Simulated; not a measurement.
**Sn (I4_1/amd): equation of state with a fit, by script**

Where is the equilibrium volume of Sn (I4_1/amd), and how stiff is it? The task is an equation of state with a fit, for Sn (I4_1/amd).

Computed with an electronic-structure code through its Python package. Level of theory: DFT PBE, plane waves, PAW.

**Experimental background.**

White tin ($\beta$-Sn): measured values

Q: Which phase is meant, and what are its cell and bond lengths?
A: The phase is metallic white tin, tetragonal $I4_1/amd$, which survives metastably at low temperature, where grey tin is stable. Rietveld refinement of the tin in a ball-milled Si-Ni-Sn-Al composite gives $a = 5.8303 \pm 0.0002$ Å and $c = 3.1822 \pm 0.0001$ Å [7, 8]. Scanning 3DXRD on a whisker from a tin coating on copper gives smaller averages, 5.812 and 3.170 Å, which the source warns may not be stress-free [9]; the composite agrees better with the usual 5.83 and 3.18 Å. EXAFS on bulk tin at room temperature finds four neighbours at 3.02 Å and two at 3.18 Å [10]. Thermal expansion up to room temperature lengthens the cell by some tenths of a per cent over a static one, more along $c$ than along $a$.

Q: At what temperature does it become superconducting?
A: Resistance falls sharply to zero at 3.8 K in a film grown by molecular beam epitaxy on an InAlSb buffer [1]. Magnetometry on a $^{119}$Sn foil gives $3.85 \pm 0.05$ K [2]. Both lie slightly above the usual bulk value of 3.7 K.

Q: What is the $^{119}$Sn isomer shift?
A: At room temperature, relative to BaSnO$_3$, it is $2.56 \pm 0.01$ mm/s for $\beta$-Sn in a decomposed Sr-Sn-O sample [3] and $2.56 \pm 0.02$ mm/s for bulk metal [5]. A 30 nm polycrystalline film on SiO$_2$/Si gives $2.64 \pm 0.01$ mm/s relative to SnO$_2$ [4]. The two oxides have nearly the same zero, so the choice of reference does not explain the difference. A value quoted from earlier work is 2.60 mm/s at 4.2 K [3].

Q: How does the Knight shift respond to pressure?
A: NMR on high-purity powder gives the perpendicular component for $^{119}$Sn minus the $^{63}$Cu shift of copper metal. At 4.2 K this difference falls from 0.439% at ambient pressure to 0.342% at 9.33 GPa; at room temperature it falls from 0.463% to 0.363% at 8.89 GPa [11]. The copper shift must be added to obtain that of tin itself.

Q: What is known of its vibrations and its reaction with lithium?
A: The film on InAlSb shows a Raman peak at 125 cm$^{-1}$, assigned to the optical phonon of $\beta$-Sn [1]. In lithium cells at room temperature, the plateau assigned to Li$_2$Sn$_5$ formation lies at 0.64 V against Li/Li$^+$ [6]. Being measured under current during lithiation, it lies below the equilibrium voltage.

Sources

[1] "Controlling structural phases of Sn through lattice engineering" (2024, arXiv:2407.17609)
[2] "The influence of phonon softening on the superconducting critical temperature of Sn nanostructures" (2020, doi:10.1038/s41598-020-62617-4)
[3] "Negative ionic states of tin in the oxide superconductor Sr$_{3-x}$SnO revealed by M\"{o}ssbauer spectroscopy" (2019, arXiv:1911.12934)
[4] "Structural and electronic properties of the pure and stable elemental 3D topological Dirac semimetal $\alpha$-Sn" (2019, arXiv:1912.01470)
[5] "Role of Structure and Composition on the Performances of P-Type Tin Oxide Thin-Film Transistors Processed at Low-Temperatures" (2019, doi:10.3390/nano9030320)
[6] "Structural and Electrochemical Properties of Type VIII Ba8Ga16−δSn30+δ Clathrate (δ ≈ 1) during Lithiation" (2021, doi:10.1021/acsami.1c07240)
[7] "Role of silicon and carbon on the structural and electrochemical properties of Si-Ni$_{3.4}$Sn$_4$-Al-C anodes for Li-ion batteries" (2020, arXiv:2006.12552)
[8] "Impact of Surface Chemistry of Silicon Nanoparticles on the Structural and Electrochemical Properties of Si/Ni3.4Sn4 Com-posite Anode for Li-Ion Batteries" (2021, arXiv:2101.01560)
[9] "Scanning 3DXRD Measurement of Grain Growth, Stress, and Formation of Cu6Sn5 around a Tin Whisker during Heat Treatment" (2019, doi:10.3390/ma12030446)
[10] "Metallic tin quantum sheets confined in graphene toward high-efficiency carbon dioxide electroreduction" (2016, doi:10.1038/ncomms12697)
[11] "Space efficient opposed-anvil high-pressure cell and its application to optical and NMR measurements up to 9 GPa" (2009, arXiv:0910.1767)

The runs below aren't set against these values.

### Step 1. The structure

Symmetry: I4_1/amd, No. 141, tetragonal system. Conventional cell: a = 5.839 Å, b = 5.839 Å, c = 3.188 Å, α = 90.00°, β = 90.00°, γ = 90.00°. Around Sn (site symmetry -4m2) lie 6 Sn at 3.03 to 3.19 Å.

No structure file is read: the coordinates are typed or built in the script.

### Step 2. Script

eos_sn.py

```python
'''Equation of state of Sn.'''

import dft as az
import numpy as np
from scipy.optimize import curve_fit

vectors0 = np.array([
    [-2.919644, 2.919644, 1.5938],
    [2.919644, -2.919644, 1.5938],
    [2.919644, 2.919644, -1.5938],
])
sites = [
    ('Sn', (0.0, 0.0, 0.0)),
    ('Sn', (0.75, 0.25, 0.5)),
]


def make_crystal(cell):
    crystal = az.Crystal(lattice=az.Lattice.of(cell))
    for symbol, position in sites:
        crystal = crystal.atom(symbol, position)
    return crystal

def vinet(v, e0, v0, b0, b1):
    eta = (v / v0) ** (1 / 3)
    return e0 + 2 * b0 * v0 / (b1 - 1) ** 2 * (2 - (5 + 3 * b1 * (eta - 1) - 3 * eta) * np.exp(-1.5 * (b1 - 1) * (eta - 1)))

# uniform scaling of the cell
volumes, energies, pressures = [], [], []
for scale in np.linspace(0.88, 1.12, 7):
    cell = vectors0 * scale ** (1 / 3)
    setup = (
        make_crystal(cell).calculation()
        .functional('pbe')
        .occupations('cold', width=0.1)
        .basis(500)
        .kpoints(12, 12, 12)
        .stress()
    )
    summary = setup.run().report
    volumes.append(abs(np.linalg.det(cell)) / len(sites))
    energies.append(summary['free_energy_ev'] / len(sites))
    pressures.append(np.trace(summary['stress_gpa']) / 3)
    print(f'V = {volumes[-1]:8.4f} A^3/atom  F = {energies[-1]:.5f} eV/atom  P = {pressures[-1]:8.3f} GPa')

guess = (min(energies), volumes[int(np.argmin(energies))], 0.5, 4.5)
(e0, v0, b0, b1), _ = curve_fit(vinet, np.array(volumes), np.array(energies), p0=guess, maxfev=20000)
print(f'Vinet fit: V0 = {v0:.4f} A^3/atom, B0 = {160.21766 * b0:.1f} GPa, B1 = {b1:.2f}')
print('largest residual', round(1000 * float(np.abs(vinet(np.array(volumes), e0, v0, b0, b1) - energies).max()), 3), 'meV/atom')
```

### Step 3. The input behind the calls

The engine receives this input (first run):

```yaml
crystal:
  lattice:
    - [-2.797848047430843, 2.797848047430843, 1.527312993637333]
    - [2.797848047430843, -2.797848047430843, 1.527312993637333]
    - [2.797848047430843, 2.797848047430843, -1.527312993637333]
  atoms:
    - { symbol: Sn, position: [0.0, 0.0, 0.0] }
    - { symbol: Sn, position: [0.75, 0.25, 0.5] }
basis:
  ecutwfc: 500.0
kpoints:
  mp_grid:
    grid: [12, 12, 12]
hamiltonian:
  xc: pbe
scf:
  occupations:
    method: cold
    width: 0.1
output:
  stress: true
```

### Step 4. Running it

Started as:

```bash
$ python eos_sn.py
```

Log:

```text
V =  23.9115 A^3/atom  F = -6024.02566 eV/atom  P =   12.446 GPa
V =  24.9984 A^3/atom  F = -6024.09541 eV/atom  P =    8.276 GPa
V =  26.0852 A^3/atom  F = -6024.13985 eV/atom  P =    4.952 GPa
V =  27.1721 A^3/atom  F = -6024.16415 eV/atom  P =    2.316 GPa
V =  28.2590 A^3/atom  F = -6024.17249 eV/atom  P =    0.221 GPa
V =  29.3459 A^3/atom  F = -6024.16808 eV/atom  P =   -1.462 GPa
V =  30.4328 A^3/atom  F = -6024.15340 eV/atom  P =   -2.818 GPa
Vinet fit: V0 = 28.3828 A^3/atom, B0 = 47.7 GPa, B1 = 5.00
largest residual 0.053 meV/atom
```

It took 56 s on 1 thread of Arm Neoverse V2, shared host; peak memory 0.57 GiB.

### Step 5. Inputs of later runs

The engine's inputs for some of the other runs:

Run 3, against run 1:

```diff
@@ -3,3 +3,3 @@
-    - [-2.797848047430843, 2.797848047430843, 1.527312993637333]
-    - [2.797848047430843, -2.797848047430843, 1.527312993637333]
-    - [2.797848047430843, 2.797848047430843, -1.527312993637333]
+    - [-2.8801845142186044, 2.8801845142186044, 1.5722595216271615]
+    - [2.8801845142186044, -2.8801845142186044, 1.5722595216271615]
+    - [2.8801845142186044, 2.8801845142186044, -1.5722595216271615]
```

Run 5, against run 1:

```diff
@@ -3,3 +3,3 @@
-    - [-2.797848047430843, 2.797848047430843, 1.527312993637333]
-    - [2.797848047430843, -2.797848047430843, 1.527312993637333]
-    - [2.797848047430843, 2.797848047430843, -1.527312993637333]
+    - [-2.9580647744071573, 2.9580647744071573, 1.6147734578085986]
+    - [2.9580647744071573, -2.9580647744071573, 1.6147734578085986]
+    - [2.9580647744071573, 2.9580647744071573, -1.6147734578085986]
```

Run 7, against run 1:

```diff
@@ -3,3 +3,3 @@
-    - [-2.797848047430843, 2.797848047430843, 1.527312993637333]
-    - [2.797848047430843, -2.797848047430843, 1.527312993637333]
-    - [2.797848047430843, 2.797848047430843, -1.527312993637333]
+    - [-3.032046849900993, 3.032046849900993, 1.655159419906058]
+    - [3.032046849900993, -3.032046849900993, 1.655159419906058]
+    - [3.032046849900993, 3.032046849900993, -1.655159419906058]
```

### Step 6. Run by run

One row for each of the 7 runs:

| run | volume (Å³/atom) | energy from run 5 (meV/atom) | pressure (GPa) | SCF cycles | CPU time (s) |
| --- | --- | --- | --- | --- | --- |
| 1 | 23.911 | 146.83 | 12.45 | 6 | 7.3 |
| 2 | 24.998 | 77.09 | 8.28 | 6 | 7.4 |
| 3 | 26.085 | 32.64 | 4.95 | 6 | 8 |
| 4 | 27.172 | 8.34 | 2.32 | 6 | 8.2 |
| 5 | 28.259 | 0.00 | 0.22 | 5 | 7.7 |
| 6 | 29.346 | 4.41 | -1.46 | 6 | 8.3 |
| 7 | 30.433 | 19.10 | -2.82 | 6 | 8.5 |

Energies are free energies F = E - TS of the smeared occupations. 

### Step 7. What came out

```
                      quantity            value
                 runs compared                7
               range of energy  146.83 meV/atom
lowest point, volume (Å³/atom)           28.259
      equilibrium volume (fit)    28.39 Å³/atom
            bulk modulus (fit)           48 GPa
```

A third-order Birch-Murnaghan fit through the 7 points (the script's own form differs a little) has its minimum at 28.39 Å³ an atom, 4.5 % above the typed cell, with a bulk modulus of 48 GPa and dB/dP = 4.9. From that minimum the energy rises by 146.9 meV an atom on the compressed side and 19.2 meV on the expanded side. Shape and fractional positions are held along the curve, so the bulk modulus is an upper value where they are free to relax. Pressure is positive in compression.
